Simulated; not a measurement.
# Re(100) (Fm-3m bulk, slab 9 Å thick): what a tunnelling microscope would see

Aim: relax Re(100) (Fm-3m bulk, slab 9 Å thick), then simulate its STM images at several biases.

Computed with an electronic-structure code (DFT LDA, scalar-relativistic, plane waves, PAW, unless a step's input says otherwise).

## Step 1: The structure to begin with

The structure is tetragonal, space group P4/nmm (No. 129). Conventional cell: a = 2.793 Å, b = 2.793 Å, c = 26.875 Å, α = 90.00°, β = 90.00°, γ = 90.00°. Re (site symmetry 4mm) is surrounded by 8 Re at 2.79 Å. Re (site symmetry 4mm) has 12 Re at 2.79 Å as nearest neighbours.

Coordinates:

```xyz
6
Lattice="2.7931 0.0000 0.0000 0.0000 2.7931 0.0000 0.0000 0.0000 26.8750" Properties=species:S:1:pos:R:3 pbc="T T T"
Re    1.3965    1.3965    8.5000
Re    0.0000    0.0000   10.4750
Re    1.3965    1.3965   12.4500
Re    0.0000    0.0000   14.4250
Re    1.3965    1.3965   16.4000
Re    0.0000    0.0000   18.3750
```

Slab cut from the bulk at the bulk's listed lattice constants, lower half held.

## Step 2: Relaxing the atoms

input.yaml

```yaml
crystal:
  lattice:
    - [2.79307179, 0.0, 0.0]
    - [0.0, 2.79307179, 0.0]
    - [0.0, 0.0, 26.87499973]
  atoms:
    - { symbol: Re, position: [0.5, 0.5, 0.3162790729] }
    - { symbol: Re, position: [0.0, 0.0, 0.3897674375] }
    - { symbol: Re, position: [0.5, 0.5, 0.4632558125] }
    - { symbol: Re, position: [0.0, 0.0, 0.5367441875] }
    - { symbol: Re, position: [0.5, 0.5, 0.6102325625] }
    - { symbol: Re, position: [0.0, 0.0, 0.6837209271] }
basis:
  ecutwfc: 420.0
  fft_grid_basis: typed
kpoints:
  mp_grid: { grid: [9, 9, 1] }
hamiltonian:
  xc: lda
  pseudopotentials: { kind: paw }
scf:
  occupations: { method: gaussian, width: 0.1 }
output:
  forces: true
  eigenvalues: true
efield:
  axis: 3
  dipole_correction: true
  ramp_width: 0.04
relax:
  adjacent_minimum: "off"
  f_tol: 0.04
  max_steps: 40
  constraints: [{ sites: [0, 1, 2] }]
```

Run with:

```
$ dft run input.yaml --threads 1 --pin off --max-ram 2211MiB --backend cpu --events-out ev --progress --plain --runs-dir out
```

The log of the run:

```text
Warning: RAYON_NUM_THREADS=1 ignored (pool sized by the plan → 1); use --threads N
Engine: dft, aarch64-unknown-linux-gnu
Pseudopotentials: kind: paw
Pseudopotential: Re, paw, valence charge 15, recommended cutoff 420 eV (normal), Re.paw
Functional definition: SPW92
  exchange = slater_x
  correlation = pw_c
Crystal: 6 atoms, lattice volume = 209.659 Å³
Basis set: ecut = 420 eV, 4165 PW (Γ)
Bands: 54, of which v1, the nominal top of the filled ones, is band 45 counted from 1 (44 counted from 0)
Symmetry: 8 space group operations
k-points: 15 of 81
Non-local potential: Re, projectors of the file, l = 0: 3, l = 1: 2, l = 2: 2, l = 3: 1
PAW form: soft (Blöchl's): semilocal exchange-correlation on the pseudo side does not see the compensation charge
PAW frozen core: Re, regenerated for the run's functional, and the local potential with it (the file was generated under x = pbe(κ = 0.804, μ = 0.2195149727645171), c = pbe(β = 0.06672455060314922))
PAW one-centre angular grid: Re, 590 points (default); XC on 64 Gauss nodes
Initial density: superposition of atomic densities (neutral atoms: chi_scale 0, normalization atom), corrected by the library's trained network
Initial wavefunctions: pseudopotential atomic-orbital guess
Functional: x = slater, c = lda
SCF iter   1: F=—  HF=-63640.587709 eV  |F-HF|=—  |Δ(HF+E_count)|=         —  Δρ=8.93e-3  dr2=8.24e-1  ethr=1.77e-3  p=0.000 e·Å  D=1.39e-13 V/Å  ΔV_dip=-0.00 eV  dr2_dipole=1.93e-7  V_vac-E_F(+/−)=4.88/4.88 eV  ⟨swp⟩=8.3  Hψ=3658  notcnv=0
efield: sawtooth ramp at fractional position 0.9800 (placed from the atoms, in the widest stretch of the axis that holds none; the zero of the levels goes with the place), width 0.0400; the density the first Hamiltonian is built on has a dipole p = 0.000 e·Å; the dipole correction subtracts the counter field D = 1.39e-13 V/Å, which shifts the + side's vacuum level by -0.00 eV against the − side's; the planar-averaged density in the ramp window peaks in size at 1.7e-5 e/Å³
preconditioner: auto → LDOS  [metal: Δε(μ)=0.019 eV  Ē_g=4.510 eV  σ=0.100 eV  W_gap=0.11  n_scr=48 (ndim 8)  ℏωp=16.6 eV  f_vac=0.494  D(μ)=8.91/eV (n_scr^D=74)  β→1.0]
SCF iter   2: F=—  HF=-63640.548106 eV  |F-HF|=—  |Δ(HF+E_count)|=   3.96e-2  Δρ=2.25e-3  dr2=5.62e-2  ethr=9.16e-4  p=-0.000 e·Å  D=-7.85e-6 V/Å  ΔV_dip=0.00 eV  dr2_dipole=2.38e-7  V_vac-E_F(+/−)=5.02/5.02 eV  ⟨swp⟩=2.0  Hψ=1029  notcnv=0  defer=32
SCF iter   3: F=—  HF=-63640.548256 eV  |F-HF|=—  |Δ(HF+E_count)|=   1.49e-4  Δρ=1.11e-3  dr2=7.59e-3  ethr=6.25e-5  p=-0.000 e·Å  D=-4.72e-6 V/Å  ΔV_dip=0.00 eV  dr2_dipole=1.51e-8  V_vac-E_F(+/−)=5.07/5.07 eV  ⟨swp⟩=2.1  Hψ=1125  notcnv=0  defer=32
SCF iter   4: F=—  HF=-63640.546688 eV  |F-HF|=—  |Δ(HF+E_count)|=   1.57e-3  Δρ=3.78e-4  dr2=8.29e-4  ethr=8.43e-6  p=-0.000 e·Å  D=-2.85e-6 V/Å  ΔV_dip=0.00 eV  dr2_dipole=4.37e-10  V_vac-E_F(+/−)=5.07/5.07 eV  ⟨swp⟩=3.1  Hψ=1426  notcnv=0  defer=32
SCF iter   5: F=—  HF=-63640.546515 eV  |F-HF|=—  |Δ(HF+E_count)|=   1.73e-4  Δρ=9.36e-5  dr2=3.66e-5  ethr=9.21e-7  p=-0.000 e·Å  D=-1.50e-6 V/Å  ΔV_dip=0.00 eV  dr2_dipole=6.78e-12  V_vac-E_F(+/−)=5.07/5.07 eV  ⟨swp⟩=2.5  Hψ=1176  notcnv=0  defer=32
SCF iter   6: F=-63640.546515 eV  HF=-63640.546516 eV  |F-HF|=1.09e-7  |Δ(HF+E_count)|=   9.41e-7  Δρ=2.34e-5  dr2=1.15e-6  ethr=4.07e-8  p=-0.000 e·Å  D=-3.47e-7 V/Å  ΔV_dip=0.00 eV  dr2_dipole=1.28e-11  V_vac-E_F(+/−)=5.07/5.07 eV  ⟨swp⟩=12.0  Hψ=3635  notcnv=0
SCF 1 converged in 6 iterations: F = -63640.546515 eV  dr2 = 1.15e-6
relax step   1: F+E_penalty+E_count = -63640.54651549 eV  Δ(F+E_penalty+E_count) = +0.000e0 eV  max|allowed force component| = 2.001e0 eV/Å  Δτ_max = 0.0000 Å  (6 SCF iters, dr2 threshold 4.00e-5 eV, accepted)
Initial density: handed on by an earlier stage of this run
Initial wavefunctions: those handed on with the density
iter 1 solved again at ethr=8.69e-4 eV; its pass at ethr=3.10e-3 eV (dr2=7.82e-1 eV) is discarded
SCF iter   1: F=—  HF=-63640.906812 eV  |F-HF|=—  |Δ(HF+E_count)|=         —  Δρ=1.15e-2  dr2=8.39e-1  ethr=8.69e-4  p=-0.000 e·Å  D=-3.36e-7 V/Å  ΔV_dip=0.00 eV  dr2_dipole=1.35e-4  V_vac-E_F(+/−)=5.08/5.08 eV  ⟨swp⟩=1.4  Hψ=3015  notcnv=0  defer=22
efield: sawtooth ramp at fractional position 0.9800 (handed on by an earlier solve), width 0.0400; the density the first Hamiltonian is built on has a dipole p = -0.000 e·Å; the dipole correction subtracts the counter field D = -3.36e-7 V/Å, which shifts the + side's vacuum level by +0.00 eV against the − side's; the planar-averaged density in the ramp window peaks in size at 1.7e-7 e/Å³
eigensolver tolerance schedule calibrated: the retry pair's looser diagonalisation under-reported the residual by θ = 0.07 (0.12/decade); ethr = c·dr2/N_el runs at the constant in force after the calibration composes with the one it found (an armed cap, an earlier calibration), c = 6.7e-2
preconditioner: auto → LDOS  [metal: Δε(μ)=0.008 eV  Ē_g=4.669 eV  σ=0.100 eV  W_gap=0.05  n_scr=48 (ndim 8)  ℏωp=16.6 eV  f_vac=0.502  D(μ)=7.35/eV (n_scr^D=56)  β→1.0]
SCF iter   2: F=—  HF=-63640.844158 eV  |F-HF|=—  |Δ(HF+E_count)|=   6.27e-2  Δρ=4.93e-3  dr2=1.71e-1  ethr=6.29e-4  p=0.005 e·Å  D=4.41e-3 V/Å  ΔV_dip=-0.12 eV  dr2_dipole=2.37e-2  V_vac-E_F(+/−)=4.96/5.07 eV  ⟨swp⟩=2.5  Hψ=1215  notcnv=0  defer=22
SCF iter   3: F=—  HF=-63640.824485 eV  |F-HF|=—  |Δ(HF+E_count)|=   1.97e-2  Δρ=1.83e-3  dr2=2.13e-2  ethr=1.28e-4  p=0.003 e·Å  D=2.26e-3 V/Å  ΔV_dip=-0.06 eV  dr2_dipole=3.86e-4  V_vac-E_F(+/−)=5.01/5.07 eV  ⟨swp⟩=2.9  Hψ=1612  notcnv=0  defer=25
SCF iter   4: F=—  HF=-63640.819382 eV  |F-HF|=—  |Δ(HF+E_count)|=   5.10e-3  Δρ=4.92e-4  dr2=9.78e-4  ethr=1.60e-5  p=0.003 e·Å  D=3.02e-3 V/Å  ΔV_dip=-0.08 eV  dr2_dipole=1.25e-5  V_vac-E_F(+/−)=4.99/5.07 eV  ⟨swp⟩=2.3  Hψ=1284  notcnv=0  defer=29
SCF iter   5: F=—  HF=-63640.819436 eV  |F-HF|=—  |Δ(HF+E_count)|=   5.35e-5  Δρ=1.82e-4  dr2=8.19e-5  ethr=7.50e-8  p=0.004 e·Å  D=3.10e-3 V/Å  ΔV_dip=-0.08 eV  dr2_dipole=1.02e-6  V_vac-E_F(+/−)=4.98/5.07 eV  ⟨swp⟩=11.7  Hψ=4396  notcnv=0
SCF iter   6: F=-63640.819442 eV  HF=-63640.819451 eV  |F-HF|=8.92e-6  |Δ(HF+E_count)|=   1.46e-5  Δρ=6.42e-5  dr2=1.47e-5  ethr=6.14e-8  p=0.004 e·Å  D=3.12e-3 V/Å  ΔV_dip=-0.08 eV  dr2_dipole=1.91e-6  V_vac-E_F(+/−)=4.98/5.06 eV  ⟨swp⟩=7.6  Hψ=3148  notcnv=0
SCF 2 converged in 6 iterations: F = -63640.819442 eV  dr2 = 1.47e-5
relax step   2: F+E_penalty+E_count = -63640.81944172 eV  Δ(F+E_penalty+E_count) = -2.729e-1 eV  max|allowed force component| = 5.918e-1 eV/Å  Δτ_max = 0.1949 Å  (6 SCF iters, dr2 threshold 1.00e-4 eV, accepted)
SCF iter   1: F=—  HF=-63641.089041 eV  |F-HF|=—  |Δ(HF+E_count)|=         —  Δρ=1.59e-2  dr2=5.12e0  ethr=3.10e-3  p=0.004 e·Å  D=3.12e-3 V/Å  ΔV_dip=-0.08 eV  dr2_dipole=1.70e0  V_vac-E_F(+/−)=4.99/5.07 eV  ⟨swp⟩=5.9  Hψ=2240  notcnv=0  defer=8
efield: sawtooth ramp at fractional position 0.9800 (handed on by an earlier solve), width 0.0400; the density the first Hamiltonian is built on has a dipole p = 0.004 e·Å; the dipole correction subtracts the counter field D = 3.12e-3 V/Å, which shifts the + side's vacuum level by -0.08 eV against the − side's; the planar-averaged density in the ramp window peaks in size at 2.6e-7 e/Å³
preconditioner: auto → LDOS  [metal: Δε(μ)=0.029 eV  Ē_g=4.772 eV  σ=0.100 eV  W_gap=0.16  n_scr=48 (ndim 8)  ℏωp=16.6 eV  f_vac=0.511  D(μ)=5.52/eV (n_scr^D=18)  β→1.0]
SCF iter   2: F=—  HF=-63640.991761 eV  |F-HF|=—  |Δ(HF+E_count)|=   9.73e-2  Δρ=9.23e-3  dr2=1.60e0  ethr=3.10e-3  p=0.003 e·Å  D=2.51e-3 V/Å  ΔV_dip=-0.07 eV  dr2_dipole=7.10e-1  V_vac-E_F(+/−)=5.04/5.11 eV  ⟨swp⟩=2.0  Hψ=1032  notcnv=0  defer=19
SCF iter   3: F=—  HF=-63640.948530 eV  |F-HF|=—  |Δ(HF+E_count)|=   4.32e-2  Δρ=3.21e-3  dr2=2.09e-1  ethr=1.78e-3  p=0.005 e·Å  D=4.38e-3 V/Å  ΔV_dip=-0.12 eV  dr2_dipole=8.65e-2  V_vac-E_F(+/−)=4.96/5.08 eV  ⟨swp⟩=2.0  Hψ=1016  notcnv=0  defer=33
SCF iter   4: F=—  HF=-63640.940066 eV  |F-HF|=—  |Δ(HF+E_count)|=   8.46e-3  Δρ=5.53e-4  dr2=5.77e-3  ethr=2.33e-4  p=0.004 e·Å  D=3.14e-3 V/Å  ΔV_dip=-0.08 eV  dr2_dipole=3.02e-3  V_vac-E_F(+/−)=5.00/5.08 eV  ⟨swp⟩=2.0  Hψ=1120  notcnv=0  defer=30
SCF iter   5: F=—  HF=-63640.939160 eV  |F-HF|=—  |Δ(HF+E_count)|=   9.06e-4  Δρ=2.80e-4  dr2=4.78e-4  ethr=6.42e-6  p=0.004 e·Å  D=3.20e-3 V/Å  ΔV_dip=-0.09 eV  dr2_dipole=8.54e-5  V_vac-E_F(+/−)=5.00/5.08 eV  ⟨swp⟩=2.2  Hψ=1129  notcnv=0  defer=29
SCF iter   6: F=—  HF=-63640.939145 eV  |F-HF|=—  |Δ(HF+E_count)|=   1.47e-5  Δρ=9.65e-5  dr2=2.88e-5  ethr=5.31e-7  p=0.003 e·Å  D=3.02e-3 V/Å  ΔV_dip=-0.08 eV  dr2_dipole=6.31e-7  V_vac-E_F(+/−)=5.00/5.08 eV  ⟨swp⟩=2.7  Hψ=1225  notcnv=0  defer=29
SCF iter   7: F=-63640.939141 eV  HF=-63640.939146 eV  |F-HF|=4.79e-6  |Δ(HF+E_count)|=   6.07e-7  Δρ=4.00e-5  dr2=6.20e-6  ethr=2.43e-8  p=0.003 e·Å  D=2.96e-3 V/Å  ΔV_dip=-0.08 eV  dr2_dipole=1.51e-6  V_vac-E_F(+/−)=5.00/5.08 eV  ⟨swp⟩=13.1  Hψ=3807  notcnv=0
SCF 3 converged in 7 iterations: F = -63640.939141 eV  dr2 = 6.20e-6
relax step   3: F+E_penalty+E_count = -63640.93914125 eV  Δ(F+E_penalty+E_count) = -1.197e-1 eV  max|allowed force component| = 1.417e-1 eV/Å  Δτ_max = 0.1958 Å  (7 SCF iters, dr2 threshold 2.19e-5 eV, accepted)
SCF iter   1: F=—  HF=-63640.944660 eV  |F-HF|=—  |Δ(HF+E_count)|=         —  Δρ=2.45e-3  dr2=1.19e-1  ethr=1.06e-3  p=0.003 e·Å  D=2.96e-3 V/Å  ΔV_dip=-0.08 eV  dr2_dipole=4.71e-2  V_vac-E_F(+/−)=5.00/5.08 eV  ⟨swp⟩=2.7  Hψ=1376  notcnv=0  defer=32
efield: sawtooth ramp at fractional position 0.9800 (handed on by an earlier solve), width 0.0400; the density the first Hamiltonian is built on has a dipole p = 0.003 e·Å; the dipole correction subtracts the counter field D = 2.96e-3 V/Å, which shifts the + side's vacuum level by -0.08 eV against the − side's; the planar-averaged density in the ramp window peaks in size at 5.5e-7 e/Å³
preconditioner: auto → LDOS  [metal: Δε(μ)=0.012 eV  Ē_g=4.768 eV  σ=0.100 eV  W_gap=0.07  n_scr=48 (ndim 8)  ℏωp=16.6 eV  f_vac=0.510  D(μ)=6.25/eV (n_scr^D=38)  β→1.0]
SCF iter   2: F=—  HF=-63640.942499 eV  |F-HF|=—  |Δ(HF+E_count)|=   2.16e-3  Δρ=9.69e-4  dr2=9.81e-3  ethr=1.32e-4  p=0.004 e·Å  D=3.63e-3 V/Å  ΔV_dip=-0.10 eV  dr2_dipole=4.82e-3  V_vac-E_F(+/−)=4.99/5.09 eV  ⟨swp⟩=1.9  Hψ=1016  notcnv=0  defer=32
SCF iter   3: F=—  HF=-63640.941684 eV  |F-HF|=—  |Δ(HF+E_count)|=   8.15e-4  Δρ=3.93e-4  dr2=1.23e-3  ethr=1.09e-5  p=0.004 e·Å  D=3.38e-3 V/Å  ΔV_dip=-0.09 eV  dr2_dipole=2.64e-4  V_vac-E_F(+/−)=5.00/5.09 eV  ⟨swp⟩=2.0  Hψ=1103  notcnv=0  defer=32
SCF iter   4: F=—  HF=-63640.941535 eV  |F-HF|=—  |Δ(HF+E_count)|=   1.48e-4  Δρ=1.05e-4  dr2=1.13e-4  ethr=1.36e-6  p=0.004 e·Å  D=3.38e-3 V/Å  ΔV_dip=-0.09 eV  dr2_dipole=1.09e-5  V_vac-E_F(+/−)=5.00/5.09 eV  ⟨swp⟩=3.5  Hψ=1611  notcnv=0  defer=32
SCF iter   5: F=—  HF=-63640.941533 eV  |F-HF|=—  |Δ(HF+E_count)|=   2.37e-6  Δρ=4.12e-5  dr2=3.70e-6  ethr=1.26e-7  p=0.004 e·Å  D=3.34e-3 V/Å  ΔV_dip=-0.09 eV  dr2_dipole=6.06e-9  V_vac-E_F(+/−)=5.00/5.09 eV  ⟨swp⟩=1.9  Hψ=962  notcnv=0  defer=32
SCF iter   6: F=—  HF=-63640.941259 eV  |F-HF|=—  |Δ(HF+E_count)|=   2.74e-4  Δρ=1.96e-5  dr2=2.01e-6  ethr=4.11e-9  p=0.004 e·Å  D=3.31e-3 V/Å  ΔV_dip=-0.09 eV  dr2_dipole=7.23e-7  V_vac-E_F(+/−)=5.00/5.09 eV  ⟨swp⟩=2.4  Hψ=1334  notcnv=0  defer=32
SCF iter   7: F=—  HF=-63640.941260 eV  |F-HF|=—  |Δ(HF+E_count)|=   3.34e-7  Δρ=1.04e-5  dr2=4.23e-7  ethr=2.24e-9  p=0.004 e·Å  D=3.28e-3 V/Å  ΔV_dip=-0.09 eV  dr2_dipole=1.57e-9  V_vac-E_F(+/−)=5.00/5.09 eV  ⟨swp⟩=2.1  Hψ=1109  notcnv=0  defer=32
SCF iter   8: F=-63640.941260 eV  HF=-63640.941260 eV  |F-HF|=5.66e-8  |Δ(HF+E_count)|=   2.96e-8  Δρ=3.30e-6  dr2=6.53e-8  ethr=1.11e-10  p=0.004 e·Å  D=3.28e-3 V/Å  ΔV_dip=-0.09 eV  dr2_dipole=2.97e-9  V_vac-E_F(+/−)=5.00/5.09 eV  ⟨swp⟩=12.7  Hψ=3954  notcnv=0
SCF 4 converged in 8 iterations: F = -63640.941260 eV  dr2 = 6.53e-8
relax step   4: F+E_penalty+E_count = -63640.94125954 eV  Δ(F+E_penalty+E_count) = -2.118e-3 eV  max|allowed force component| = 5.914e-3 eV/Å  Δτ_max = 0.0310 Å  (8 SCF iters, accepted)
SCF converged after 8 iterations
Free energy (F): -63640.941260 eV
Harris-Foulkes:  -63640.941260 eV  (|F-HF|=5.66e-8)
Internal energy: -63640.909364 eV  (E = F + TS)
E sigma→0 (E₀):  -63640.925312 eV
Entropy (-TS):   -0.031895 eV (-5.316 meV/atom)
Fermi energy:    7.231287 eV
Dipole field:    D = 0.003203 V/Å  (p = 0.003712 e·Å, saw-weighted, corrected)
Work function:   Φ+ = 5.0003 eV   Φ− = 5.0864 eV
Levels:          The Fermi level and band energies are counted from a zero that moves with the ramp; work functions are not
--- Per-component energies (eV) ---
  E_band       = -1945.910167
  E_kinetic    = 3237.860952
  E_local      = -145913.620938  (includes V_loc(G=0)·N_el)
  E_nonlocal   = 330.492814
  E_hartree    = 71554.777715
  E_xc         = -2397.627298
  E_vxc        = -1818.585568  (∫ρ·V_xc dr)
  E_paw        = -50411.820189  (= ΣΔE_a)
  E_vpaw       = -891.628776  (= ΣTr[D̂ρ^β])
  E_aug_tail   = -0.000436  (compensation charges beyond the density's cutoff)
  E_efield     = 0.000006  (sawtooth field / dipole correction)
  E_vefield    = 0.034075  (∫n·V_field dr)
  E_ewald      = 59957.113554
  E_core_change = 1.914457  (= ΣΔE_core)
  E_smearing   = -0.031895  (= −TS)
  E_closure    = 0.000000  (closes the sum)
  Σ components = -63640.941260   (vs F -63640.941260, Δ=0.00e0)
--- Forces (eV/Å), atoms counted from 1 ---
  atom   1  Re    -0.00000000     0.00000000     1.97902083
  atom   2  Re    -0.00000000     0.00000000    -0.86179676
  atom   3  Re     0.00000000     0.00000000    -1.12738308
  atom   4  Re     0.00000000     0.00000000     0.00591417
  atom   5  Re    -0.00000000     0.00000000     0.00401946
  atom   6  Re    -0.00000000     0.00000000     0.00182937
  max |Σ_I F_I| component: 1.60e-3 eV/Å
--- Band table (eV; the first three rows and the last of 15) ---
  k-point 0: bands = ["-72.8049", "-72.7895", "-72.7123", "-72.6950", "-72.6169", "-72.5944", "-35.1412", "-34.9753", "-34.7468", "-34.5638", "-34.5638", "-34.4556", "-34.4556", "-34.4484", "-34.3519", "-34.3519", "-34.2670", "-34.2066", "-34.2066", "-34.1118", "-34.1118", "-34.0708", "-34.0309", "-34.0309", "-2.4202", "-1.3773", "-0.0264", "0.6700", "1.0803", "1.2784", "1.3272", "1.9576", "2.7271", "3.9105", "4.7853", "5.3761", "5.3761", "5.5323", "5.7467", "6.0511", "6.0511", "6.1504", "7.0206", "7.0206", "7.1586", "7.4535", "8.0668", "8.3456", "8.5076", "8.5076", "8.5837", "8.8364", "9.1415", "9.9163"]
  k-point 1: bands = ["-72.7970", "-72.7836", "-72.7076", "-72.6916", "-72.6158", "-72.5949", "-35.1192", "-34.9727", "-34.7980", "-34.6357", "-34.5438", "-34.5360", "-34.4922", "-34.4408", "-34.3499", "-34.3420", "-34.3018", "-34.2285", "-34.2049", "-34.1584", "-34.1153", "-34.1038", "-34.0397", "-34.0395", "-2.0633", "-1.0638", "0.2411", "0.9387", "1.3095", "1.5556", "1.6169", "2.2176", "2.9408", "4.0093", "4.7215", "5.2377", "5.4530", "5.4666", "5.5600", "5.8553", "6.0003", "6.4085", "6.7436", "6.7687", "7.1141", "7.3766", "7.6128", "8.0473", "8.0967", "8.1858", "8.4487", "8.9252", "9.2538", "9.3770"]
  k-point 2: bands = ["-72.7760", "-72.7683", "-72.6975", "-72.6806", "-72.6138", "-72.5971", "-35.0891", "-35.0009", "-34.9132", "-34.8084", "-34.6539", "-34.6297", "-34.4887", "-34.4258", "-34.4020", "-34.4002", "-34.3156", "-34.2843", "-34.2378", "-34.2020", "-34.1286", "-34.1272", "-34.0722", "-34.0661", "-1.1043", "-0.3021", "0.7349", "1.4682", "1.5285", "2.0296", "2.4948", "3.1242", "3.8423", "4.4587", "4.5591", "4.9975", "5.1684", "5.4894", "5.5813", "5.7390", "5.7731", "6.0105", "6.2362", "6.3787", "6.7474", "7.0420", "7.4177", "7.4782", "7.5896", "7.7542", "8.7657", "8.8283", "8.9742", "8.9863"]
  k-point 14: bands = ["-72.7060", "-72.6980", "-72.6567", "-72.6071", "-72.5992", "-72.5741", "-35.1777", "-35.1748", "-35.0268", "-35.0218", "-34.8958", "-34.8695", "-34.7075", "-34.6476", "-34.6206", "-34.5240", "-34.5196", "-34.5118", "-34.4878", "-34.4570", "-34.4347", "-34.4031", "-34.3893", "-34.3648", "0.8272", "0.9216", "1.6225", "1.7336", "1.7406", "1.9413", "2.4152", "2.5276", "2.7206", "2.8310", "3.5936", "3.6635", "5.1472", "5.3317", "6.8283", "7.0868", "7.8953", "8.0623", "8.9941", "9.0423", "9.2332", "9.4029", "9.6220", "10.1251", "10.1927", "10.4831", "11.0379", "11.1212", "11.1954", "11.2576"]
--- Relaxed structure (4 steps of the walk, 4 accepted, 0 SCFs on fresh bases) ---
  F+E_penalty+E_count = -63640.94125954 eV   max|allowed force component| = 5.914e-3 eV/Å
  atoms:
    - { symbol: Re, position: [0.5, 0.5, 0.3162790729] }
    - { symbol: Re, position: [0.0, 0.0, 0.3897674375] }
    - { symbol: Re, position: [0.5, 0.5, 0.4632558125] }
    - { symbol: Re, position: [1.346754471581742e-37, 0.0, 0.5320722422949483] }
    - { symbol: Re, position: [0.5, 0.5, 0.6042177990939079] }
    - { symbol: Re, position: [1.163595863446625e-34, 0.0, 0.6680305629351538] }
```

Wall time 1.9 min (1 thread of Arm Neoverse N1, shared host); peak memory 0.42 GiB.

Step by step:

| step | energy from step 1 (eV/cell) | largest force component (eV/Å) |
| --- | --- | --- |
| 1 | 0.0000 | 2.0015 |
| 2 | -0.2729 | 0.5918 |
| 3 | -0.3926 | 0.1417 |
| 4 | -0.3947 | 0.0059 |

Step 1 is the start.

A dipole layer in the vacuum cancels the field that periodic copies would set up if the slab's two faces differ.

Atoms 1, 2, 3, counted from 1, stay fixed.

Read from this run: work function 5.00 eV (top face), 5.09 eV (bottom face).

(Part 1 of 2 ends here.)
